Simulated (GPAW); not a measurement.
# HfTeSe (P3m1) in GPAW: notebook

The runs below take HfTeSe through relaxation of cell and atoms, with PBEsol.

All numbers are computed with GPAW 26.7.0; they aren't measurements. Logs are shortened: lines on timing, memory, paths and dates and some standing lists are left out, and cuts for length are marked. The log counts tension as positive stress, the text compression.

### 1 The structure

Symmetry: P3m1, No. 156, trigonal system. Conventional cell: a = 3.884 Å, b = 3.884 Å, c = 6.770 Å, α = 90.00°, β = 90.00°, γ = 120.00°. Hf (site symmetry 3m) has 3 Se at 2.67 Å and 3 Te at 2.89 Å as nearest neighbours. Te (site symmetry 3m) has 3 Hf at 2.89 Å as nearest neighbours. Se (site symmetry 3m) has 3 Hf at 2.67 Å as nearest neighbours.

The cell comes from a database or a generator and needn't be the stable form of this composition.

### 2 Relaxation of cell and atoms, PBEsol

Contents of run.py:

```python
from ase import Atoms
from ase.filters import FrechetCellFilter
from ase.io import write
from ase.optimize import BFGS
from gpaw import GPAW, PW, setup_paths

setup_paths.insert(0, '.')

atoms = Atoms(['Hf', 'Te', 'Se'],
              cell=[[3.8840129109, 0.0, 0.0],
                    [-1.9420064555, 3.3636538495, 0.0],
                    [0.0, 0.0, 6.76957965]],
              scaled_positions=[[0.0, 0.0, 0.98176568],
                                [0.6666666667, 0.3333333333, 0.250715],
                                [0.3333333333, 0.6666666667, 0.76751931]],
              pbc=True)

calc = GPAW(mode=PW(600),
            xc='PBEsol',
            kpts={'size': (6, 6, 3), 'gamma': True},
            occupations={'name': 'fermi-dirac', 'width': 0.05},
            nbands=24,
            convergence={'density': 1e-05, 'forces': 0.0001},
            maxiter=150,
            txt='gpaw.txt')
atoms.calc = calc
opt = BFGS(FrechetCellFilter(atoms), trajectory='relax.traj', logfile='-')
done = opt.run(fmax=0.02, steps=60)
calc.write('gs.gpw')
write('result.traj', atoms)
print('Converged:', done)
print('Cell:', atoms.cell.cellpar().round(4))
print('Volume:', round(atoms.get_volume(), 4))
print(atoms.get_scaled_positions().round(5))
```

Potentials or basis: PAW data sets generated in the run's folder for this functional, pw.

Command:

```
$ gpaw-setup -f PBEsol Hf Se Te
$ OMP_NUM_THREADS=1 python run.py
```

gpaw.txt:

```text
__  _  _
 | _ |_)|_||  |
 |__||  | ||/\| - 26.7.0

Input parameters:
  mode=PW(ecut=600.0),
  convergence={'density': 1e-05, 'forces': 0.0001},
  kpts=MonkhorstPack(size=(6, 6, 3), gamma=True),
  maxiter=150,
  nbands=24,
  occupations=Occupations(name='fermi-dirac', width=0.05),
  xc=XC(name='PBEsol')

Diagonalizing LCAO Hamiltonian
Converting LCAO to pw mode

       Hf
         Se

             Te

Atoms  # Å, Bohr magnetons
|   | symbol |         x |        y |        z |    initial magnetic moments |
|---|--------|-----------|----------|----------|-----------------------------|
| 0 |     Hf |  0.000000 | 0.000000 | 6.646141 | ( 0.0000,  0.0000,  0.0000) |
| 1 |     Te |  1.942006 | 1.121218 | 1.697235 | ( 0.0000,  0.0000,  0.0000) |
| 2 |     Se | -0.000000 | 2.242436 | 5.195783 | ( 0.0000,  0.0000,  0.0000) |

Unit cell  # Å
| periodic |         x |        y |        z |  lengths |     angles |
|----------|-----------|----------|----------|----------|------------|
|      yes |  3.884013 | 0.000000 | 0.000000 | 3.884013 |  90.000000 |
|      yes | -1.942006 | 3.363654 | 0.000000 | 3.884013 |  90.000000 |
|      yes |  0.000000 | 0.000000 | 6.769580 | 6.769580 | 120.000000 |

Number of symmetries: 6
Symmetry operations  # r_c * U_cc + t_c -> r_c
|   | kind |            matrix            |
|---|------|------------------------------|
| 0 |  σ   |  1, 1, 0,  0,-1, 0,  0, 0, 1 |
| 1 |  E   |  1, 0, 0,  0, 1, 0,  0, 0, 1 |
| 2 |  C3  |  0, 1, 0, -1,-1, 0,  0, 0, 1 |
| 3 |  σ   |  0,-1, 0, -1, 0, 0,  0, 0, 1 |
| 4 |  σ   | -1, 0, 0,  1, 1, 0,  0, 0, 1 |
| 5 |  C3  | -1,-1, 0,  1, 0, 0,  0, 0, 1 |

BZ-sampling:
  Number of BZ points: 108
  Number of IBZ points: 17
[... 222 lines left out ...]
Forces  # eV/Ang
|       x |        y |        z |
|---------|----------|----------|
| 0.00000 | -0.00000 | -0.07657 |  # Hf   0
| 0.00000 | -0.00000 |  0.06665 |  # Te   1
| 0.00000 | -0.00000 |  0.00996 |  # Se   2

Interpolating wave functions to new cell

       Hf
         Se

             Te

Atoms  # Å, Bohr magnetons
|   | symbol |         x |         y |        z |    initial magnetic moments |
|---|--------|-----------|-----------|----------|-----------------------------|
| 0 |     Hf |  0.000000 | -0.000000 | 6.641984 | ( 0.0000,  0.0000,  0.0000) |
| 1 |     Te |  1.937699 |  1.118731 | 1.697405 | ( 0.0000,  0.0000,  0.0000) |
| 2 |     Se | -0.000000 |  2.237462 | 5.193530 | ( 0.0000,  0.0000,  0.0000) |

Unit cell  # Å
| periodic |         x |         y |         z |  lengths |     angles |
|----------|-----------|-----------|-----------|----------|------------|
|      yes |  3.875398 | -0.000000 |  0.000000 | 3.875398 |  90.000000 |
|      yes | -1.937699 |  3.356193 | -0.000000 | 3.875398 |  90.000000 |
|      yes |  0.000000 | -0.000000 |  6.766459 | 6.766459 | 120.000000 |

Number of symmetries: 6
Symmetry operations  # r_c * U_cc + t_c -> r_c
|   | kind |            matrix            |
|---|------|------------------------------|
| 0 |  σ   |  1, 1, 0,  0,-1, 0,  0, 0, 1 |
| 1 |  E   |  1, 0, 0,  0, 1, 0,  0, 0, 1 |
| 2 |  C3  |  0, 1, 0, -1,-1, 0,  0, 0, 1 |
| 3 |  σ   |  0,-1, 0, -1, 0, 0,  0, 0, 1 |
| 4 |  σ   | -1, 0, 0,  1, 1, 0,  0, 0, 1 |
| 5 |  C3  | -1,-1, 0,  1, 0, 0,  0, 0, 1 |
[... 196 lines left out ...]
|          2 |       -25.899 |     2.000 |
|          3 |       -25.899 |     2.000 |
|          4 |        -7.826 |     2.000 |
|          5 |        -5.589 |     2.000 |
|          6 |         0.537 |     2.000 |
|          7 |         2.769 |     2.000 |
[... 8 lines left out ...]
|         16 |         9.980 |     0.000 |
|         17 |         9.980 |     0.000 |
|        ... |               |           |
|         23 |        16.771 |     0.000 |

No gap
No difference between direct/indirect transitions

Stress tensor  # eV/Ang^3
|         x |        y |         z |
|-----------|----------|-----------|
|  0.014016 | 0.000000 | -0.000000 |
|  0.000000 | 0.014016 |  0.000000 |
| -0.000000 | 0.000000 |  0.001627 |

Forces  # eV/Ang
|       x |        y |        z |
|---------|----------|----------|
| 0.00000 | -0.00000 | -0.06086 |  # Hf   0
| 0.00000 |  0.00000 |  0.10379 |  # Te   1
| 0.00000 |  0.00000 | -0.04292 |  # Se   2

Interpolating wave functions to new cell

       Hf
         Se

             Te

Atoms  # Å, Bohr magnetons
|   | symbol |         x |        y |        z |    initial magnetic moments |
|---|--------|-----------|----------|----------|-----------------------------|
| 0 |     Hf |  0.000000 | 0.000000 | 6.618729 | ( 0.0000,  0.0000,  0.0000) |
| 1 |     Te |  1.902977 | 1.098684 | 1.706520 | ( 0.0000,  0.0000,  0.0000) |
| 2 |     Se | -0.000000 | 2.197369 | 5.176797 | ( 0.0000,  0.0000,  0.0000) |
[... 3131 lines left out ...]
Stress tensor  # eV/Ang^3
|         x |         y |        z |
|-----------|-----------|----------|
| -0.000131 | -0.000000 | 0.000000 |
| -0.000000 | -0.000131 | 0.000000 |
|  0.000000 |  0.000000 | 0.000254 |

Forces  # eV/Ang
|        x |       y |        z |
|----------|---------|----------|
| -0.00000 | 0.00000 | -0.00219 |  # Hf   0
|  0.00000 | 0.00000 | -0.00477 |  # Te   1
|  0.00000 | 0.00000 |  0.00692 |  # Se   2

# Writing to gs.gpw (mode='')
```

Wall time 5.6 min (1 thread of Arm Neoverse V1, shared host); peak memory 0.31 GiB.

What came out:

```yaml
Free_energy: -18.6954 eV
Relaxed_volume: 26.77 Å³/atom
Relaxed_cell: a = 3.773 Å, b = 3.773 Å, c = 6.512 Å, α = 90.00°, β = 90.00°, γ = 120.00°
Space_group_after_relaxing_to_0.05_Å: P3m1 (No. 156)
Energy_gained_by_relaxing: 19.2 meV/atom
Ionic_steps: 14
Pressure_after_relaxing: 0.0 GPa
Largest_force_after_relaxing: 0.007 eV/Å
Band_gap_on_the_k_mesh: none (metal or under the smearing width)
```

Forces on the atoms (eV/Å):
```
Hf   0.000  0.000 -0.002
Te   0.000  0.000 -0.005
Se   0.000  0.000  0.007
```

Step by step:
```csv
step,energy change (eV),largest force (eV/Å),pressure (GPa),volume (Å³)
1,0.0000,0.0766,-1.86,88.44
2,-0.0060,0.1038,-1.58,88.01
3,-0.0312,0.4166,0.63,84.69
4,-0.0354,0.3702,0.54,84.54
5,-0.0478,0.0358,-0.17,83.63
6,-0.0480,0.0370,-0.18,83.75
7,-0.0484,0.0462,-0.14,83.73
8,-0.0494,0.1149,-0.06,83.46
9,-0.0507,0.1761,0.05,82.89
10,-0.0529,0.2439,0.18,81.79
11,-0.0549,0.2472,0.24,80.68
12,-0.0567,0.1497,0.15,80.14
13,-0.0574,0.0272,0.01,80.23
14,-0.0575,0.0069,0.00,80.30
```

Final structure:
```
CELL_PARAMETERS angstrom
3.77346 0.00000 0.00000
-1.88673 3.26792 0.00000
0.00000 0.00000 6.51225
ATOMIC_POSITIONS crystal
Hf 0.00000 0.00000 0.98116
Te 0.66667 0.33333 0.26865
Se 0.33333 0.66667 0.75019
```

Levels at points of the mesh, in eV from the Fermi level:
```tsv
k point	band 10	band 11	band 12	band 13	band 14	band 15
(0.00, 0.00, 0.00)	-0.46	0.46	0.46	1.04	1.04	1.08
(0.50, 0.50, 0.00)	-2.77	-2.58	-1.20	0.09	2.84	3.00
```

Caveat: the real-space grid changes only in steps as the cell moves; this functional lacks dispersion, which binds the layers, so the pressure and a relaxed spacing across them are unreliable.

### 3 Relaxation of cell and atoms, PBEsol, target pressure 2 GPa, at which the enthalpy is minimised

run.py: that of step 2 with these lines changed.

```diff
@@ -4,2 +4,3 @@
 from ase.optimize import BFGS
+from ase.units import GPa
 from gpaw import GPAW, PW, setup_paths
@@ -26,3 +27,3 @@
 atoms.calc = calc
-opt = BFGS(FrechetCellFilter(atoms), trajectory='relax.traj', logfile='-')
+opt = BFGS(FrechetCellFilter(atoms, scalar_pressure=2 * GPa), trajectory='relax.traj', logfile='-')
 done = opt.run(fmax=0.02, steps=60)
```

Potentials or basis: PAW data sets generated in the run's folder for this functional, pw.

Command:

```
$ gpaw-setup -f PBEsol Hf Se Te
$ OMP_NUM_THREADS=1 python run.py
```

Run time: 4.8 min. Hardware: 1 thread of Arm Neoverse V1, shared host; peak memory 0.32 GiB.

Results (log left out):

* Free energy: -18.6670 eV
* Relaxed volume: 25.13 Å³/atom
* Relaxed cell: a = 3.727 Å, b = 3.727 Å, c = 6.267 Å, α = 90.00°, β = 90.00°, γ = 120.00°
* Space group after relaxing (to 0.05 Å): P3m1 (No. 156)
* Energy change on relaxing (the enthalpy is what falls): -9.6 meV/atom
* Ionic steps: 12
* Pressure after relaxing: 2.0 GPa
* Largest force after relaxing: 0.020 eV/Å
* Band gap on the k mesh: none (metal or under the smearing width)

Forces on the atoms (eV/Å):
```
Hf   0.000  0.000 -0.011
Te   0.000  0.000 -0.010
Se   0.000  0.000  0.020
```

Stress tensor (GPa, compression positive):
```
2.05 0.00 0.00
0.00 2.05 0.00
0.00 0.00 1.90
```

The path:
```csv
step,energy change (eV),largest force (eV/Å),pressure (GPa),volume (Å³)
1,0.0000,0.0766,-1.86,88.44
2,-0.0101,0.1678,-1.25,87.55
3,-0.0095,0.7148,2.70,82.34
4,-0.0168,0.6625,2.64,81.95
5,-0.0280,0.0848,1.67,78.93
6,-0.0323,0.0725,1.65,79.07
7,-0.0437,0.2469,1.70,78.87
8,-0.0413,0.3723,1.88,77.74
9,-0.0272,0.4343,2.18,75.81
10,-0.0253,0.3061,2.13,75.35
11,-0.0268,0.0738,2.03,75.24
12,-0.0289,0.0204,2.00,75.38
```

Final structure:
```xyz
3
Lattice="3.7269 0.0000 0.0000 -1.8634 3.2276 0.0000 0.0000 0.0000 6.2667" Properties=species:S:1:pos:R:3 pbc="T T T"
Hf    0.0000    0.0000    6.1491
Te    1.8634    1.0759    1.7578
Se    0.0000    2.1517    4.6266
```

Levels at points of the mesh, in eV from the Fermi level:
```tsv
k point	band 10	band 11	band 12	band 13	band 14	band 15
(0.00, 0.00, 0.00)	-0.09	0.63	0.63	1.09	1.16	1.16
(0.50, 0.50, 0.00)	-2.69	-2.68	-1.20	0.08	3.06	3.27
```

Caveat: the real-space grid changes only in steps as the cell moves; this functional lacks dispersion, which binds the layers, so the pressure and a relaxed spacing across them are unreliable. The run has no spin-orbit coupling, so splittings on Hf, Te are missing.

### 4 Relaxation of cell and atoms, PBEsol, target pressure 5 GPa, at which the enthalpy is minimised

run.py: that of step 3 with these lines changed.

```diff
@@ -27,3 +27,3 @@
 atoms.calc = calc
-opt = BFGS(FrechetCellFilter(atoms, scalar_pressure=2 * GPa), trajectory='relax.traj', logfile='-')
+opt = BFGS(FrechetCellFilter(atoms, scalar_pressure=5 * GPa), trajectory='relax.traj', logfile='-')
 done = opt.run(fmax=0.02, steps=60)
```

Command:

```
$ gpaw-setup -f PBEsol Hf Se Te
$ OMP_NUM_THREADS=1 python run.py
```

It took 4.5 min on 1 thread of Arm Neoverse V1, shared host; peak memory 0.31 GiB.

It converged, with:

```
Free energy                                            : -18.5765 eV
Relaxed volume                                         : 23.70 Å³/atom
Relaxed cell                                           : a = 3.673 Å, b = 3.673 Å, c = 6.084 Å, α = 90.00°, β = 90.00°, γ = 120.00°
Space group after relaxing (to 0.05 Å)                 : P3m1 (No. 156)
Energy change on relaxing (the enthalpy is what falls) : +20.7 meV/atom
Ionic steps                                            : 12
Pressure after relaxing                                : 5.0 GPa
Largest force after relaxing                           : 0.016 eV/Å
Band gap on the k mesh                                 : none (metal or under the smearing width)
```

Forces on the atoms (eV/Å):
```
Hf   0.000  0.000 -0.016
Te   0.000  0.000  0.010
Se   0.000  0.000  0.007
```

Step by step:
| step | energy change (eV) | largest force (eV/Å) | pressure (GPa) | volume (Å³) |
| --- | --- | --- | --- | --- |
| 1 | 0.0000 | 0.0766 | -1.86 | 88.44 |
| 2 | -0.0143 | 0.2651 | -0.72 | 86.86 |
| 3 | 0.0715 | 1.1876 | 6.16 | 79.00 |
| 4 | 0.0530 | 1.0794 | 5.87 | 78.58 |
| 5 | 0.0776 | 0.1591 | 4.66 | 72.83 |
| 6 | 0.0985 | 0.0424 | 4.68 | 71.92 |
| 7 | 0.1212 | 0.0833 | 4.81 | 70.88 |
| 8 | 0.1305 | 0.1852 | 4.92 | 70.13 |
| 9 | 0.1136 | 0.2077 | 4.97 | 70.01 |
| 10 | 0.0707 | 0.1270 | 4.74 | 70.91 |
| 11 | 0.0657 | 0.0409 | 4.95 | 70.99 |
| 12 | 0.0622 | 0.0161 | 4.99 | 71.09 |

Final structure:
```
CELL_PARAMETERS angstrom
3.67333 0.00000 0.00000
-1.83667 3.18120 0.00000
0.00000 0.00000 6.08369
ATOMIC_POSITIONS crystal
Hf 0.00000 0.00000 0.98186
Te 0.66667 0.33333 0.28955
Se 0.33333 0.66667 0.72859
```

Levels at points of the mesh, in eV from the Fermi level:
| k point | band 10 | band 11 | band 12 | band 13 | band 14 | band 15 |
| --- | --- | --- | --- | --- | --- | --- |
| (0.00, 0.00, 0.00) | 0.22 | 0.79 | 0.79 | 1.08 | 1.28 | 1.28 |
| (0.50, 0.50, 0.00) | -2.75 | -2.64 | -1.24 | 0.05 | 3.32 | 3.59 |

Caveat: the real-space grid changes only in steps as the cell moves; the volume moved by over 15 % at a fixed basis, so the end points are rough; this functional lacks dispersion, which binds the layers, so the pressure and a relaxed spacing across them are unreliable. Spin-orbit coupling is left out, which matters for the levels of Hf, Te.

### 5 Relaxation of cell and atoms, PBEsol, target pressure 10 GPa, at which the enthalpy is minimised

run.py: that of step 4 with these lines changed.

```diff
@@ -27,3 +27,3 @@
 atoms.calc = calc
-opt = BFGS(FrechetCellFilter(atoms, scalar_pressure=5 * GPa), trajectory='relax.traj', logfile='-')
+opt = BFGS(FrechetCellFilter(atoms, scalar_pressure=10 * GPa), trajectory='relax.traj', logfile='-')
 done = opt.run(fmax=0.02, steps=60)
```

Potentials or basis: PAW data sets generated in the run's folder for this functional, pw.

Command:

```
$ gpaw-setup -f PBEsol Hf Se Te
$ OMP_NUM_THREADS=1 python run.py
```

gpaw.txt:

```text
__  _  _
 | _ |_)|_||  |
 |__||  | ||/\| - 26.7.0

Input parameters:
  mode=PW(ecut=600.0),
  convergence={'density': 1e-05, 'forces': 0.0001},
  kpts=MonkhorstPack(size=(6, 6, 3), gamma=True),
  maxiter=150,
  nbands=24,
  occupations=Occupations(name='fermi-dirac', width=0.05),
  xc=XC(name='PBEsol')

Diagonalizing LCAO Hamiltonian
Converting LCAO to pw mode

       Hf
         Se

             Te

Atoms  # Å, Bohr magnetons
|   | symbol |         x |        y |        z |    initial magnetic moments |
|---|--------|-----------|----------|----------|-----------------------------|
| 0 |     Hf |  0.000000 | 0.000000 | 6.646141 | ( 0.0000,  0.0000,  0.0000) |
| 1 |     Te |  1.942006 | 1.121218 | 1.697235 | ( 0.0000,  0.0000,  0.0000) |
[... 508 lines left out ...]
Forces  # eV/Ang
|        x |        y |        z |
|----------|----------|----------|
| -0.00000 | -0.00000 | -0.10196 |  # Hf   0
| -0.00000 | -0.00000 |  0.43102 |  # Te   1
|  0.00000 | -0.00000 | -0.32907 |  # Se   2
[... 2381 lines left out ...]
Atoms  # Å, Bohr magnetons
|   | symbol |         x |        y |        z |    initial magnetic moments |
|---|--------|-----------|----------|----------|-----------------------------|
| 0 |     Hf | -0.000000 | 0.000000 | 5.881977 | ( 0.0000,  0.0000,  0.0000) |
| 1 |     Te |  1.783218 | 1.029541 | 1.795741 | ( 0.0000,  0.0000,  0.0000) |
| 2 |     Se | -0.000000 | 2.059082 | 4.301804 | ( 0.0000,  0.0000,  0.0000) |

Unit cell  # Å
| periodic |         x |        y |         z |  lengths |     angles |
|----------|-----------|----------|-----------|----------|------------|
|      yes |  3.566435 | 0.000000 | -0.000000 | 3.566435 |  90.000000 |
|      yes | -1.783218 | 3.088623 |  0.000000 | 3.566435 |  90.000000 |
|      yes | -0.000000 | 0.000000 |  5.989759 | 5.989759 | 120.000000 |

Number of symmetries: 6
Symmetry operations  # r_c * U_cc + t_c -> r_c
|   | kind |            matrix            |
|---|------|------------------------------|
| 0 |  σ   |  1, 1, 0,  0,-1, 0,  0, 0, 1 |
| 1 |  E   |  1, 0, 0,  0, 1, 0,  0, 0, 1 |
| 2 |  C3  |  0, 1, 0, -1,-1, 0,  0, 0, 1 |
| 3 |  σ   |  0,-1, 0, -1, 0, 0,  0, 0, 1 |
| 4 |  σ   | -1, 0, 0,  1, 1, 0,  0, 0, 1 |
| 5 |  C3  | -1,-1, 0,  1, 0, 0,  0, 0, 1 |
[... 224 lines left out ...]
Forces  # eV/Ang
|       x |        y |        z |
|---------|----------|----------|
| 0.00000 |  0.00000 |  0.01599 |  # Hf   0
| 0.00000 | -0.00000 | -0.00840 |  # Te   1
| 0.00000 |  0.00000 | -0.00758 |  # Se   2

# Writing to gs.gpw (mode='')
```

stdout:

```text
Step          Energy          fmax
BFGS:    0      -13.119292        2.306307
BFGS:    1      -13.305004        1.880884
BFGS:    2      -13.689254        1.873699
BFGS:    3      -13.769570        1.636818
BFGS:    4      -14.147520        0.441743
BFGS:    5      -14.181454        0.410395
BFGS:    6      -14.188516        0.417687
BFGS:    7      -14.193726        0.386251
BFGS:    8      -14.214129        0.217722
BFGS:    9      -14.220836        0.043419
BFGS:   10      -14.221044        0.031944
BFGS:   11      -14.221111        0.014145
Converged: True
Cell: [  3.5664   3.5664   5.9898  90.      90.     120.    ]
Volume: 65.9794
[[0.      0.      0.98201]
 [0.66667 0.33333 0.2998 ]
 [0.33333 0.66667 0.71819]]
```

Wall time 4 min (1 thread of Arm Neoverse V1, shared host); peak memory 0.3 GiB.

Results:

| Item | Value |
| --- | --- |
| Free energy | -18.3392 eV |
| Relaxed volume | 21.99 Å³/atom |
| Relaxed cell | a = 3.566 Å, b = 3.566 Å, c = 5.990 Å, α = 90.00°, β = 90.00°, γ = 120.00° |
| Space group after relaxing (to 0.05 Å) | P3m1 (No. 156) |
| Energy change on relaxing (the enthalpy is what falls) | +100.6 meV/atom |
| Ionic steps | 12 |
| Pressure after relaxing | 10.0 GPa |
| Largest force after relaxing | 0.016 eV/Å |
| Band gap on the k mesh | none (metal or under the smearing width) |

Forces on the atoms (eV/Å):
```
Hf   0.000  0.000  0.016
Te   0.000  0.000 -0.008
Se   0.000  0.000 -0.008
```

Step by step:
```tsv
step	energy change (eV)	largest force (eV/Å)	pressure (GPa)	volume (Å³)
1	0.0000	0.0766	-1.86	88.44
2	-0.0162	0.4310	0.18	85.73
3	0.3117	1.9698	12.33	74.29
4	0.2471	1.7216	11.29	74.04
5	0.2354	0.4748	9.26	68.20
6	0.4025	0.1341	10.28	64.96
7	0.3425	0.0110	9.81	65.81
8	0.3234	0.0442	9.69	66.03
9	0.2807	0.1095	9.53	66.41
10	0.2860	0.0491	9.80	66.24
11	0.2946	0.0361	9.93	66.10
12	0.3017	0.0160	10.02	65.98
```

Final structure:
```xyz
3
Lattice="3.5664 0.0000 0.0000 -1.7832 3.0886 0.0000 0.0000 0.0000 5.9898" Properties=species:S:1:pos:R:3 pbc="T T T"
Hf    0.0000    0.0000    5.8820
Te    1.7832    1.0295    1.7957
Se    0.0000    2.0591    4.3018
```

Caveat: the real-space grid changes only in steps as the cell moves; the volume moved by over 15 % at a fixed basis, so the end points are rough; this functional lacks dispersion, which binds the layers, so the pressure and a relaxed spacing across them are unreliable.

### 6 Summary

```csv
cell,target pressure,gap on the mesh (eV),pressure (GPa),largest force (eV/Å)
relaxed,-,none,0.0,0.01
relaxed to 2 GPa,2 GPa,none,2.0,0.02
relaxed to 5 GPa,5 GPa,none,5.0,0.02
relaxed to 10 GPa,10 GPa,none,10.0,0.02
```

Alike in all rows: task relaxation of cell and atoms; level PBEsol; potentials or basis PAW data sets generated in the run's folder for this functional, pw; no spin polarisation; k mesh 6 × 6 × 3; cutoff (eV) 600; smearing fermi-dirac 0.05 eV.

Caveats: the real-space grid changes only in steps as the cell moves; this functional lacks dispersion, which binds the layers, so the pressure and a relaxed spacing across them are unreliable; the volume moved by over 15 % at a fixed basis, so the end points are rough (some runs).

Total energies depend on the potentials used, so only differences within one code and one set of settings carry meaning.
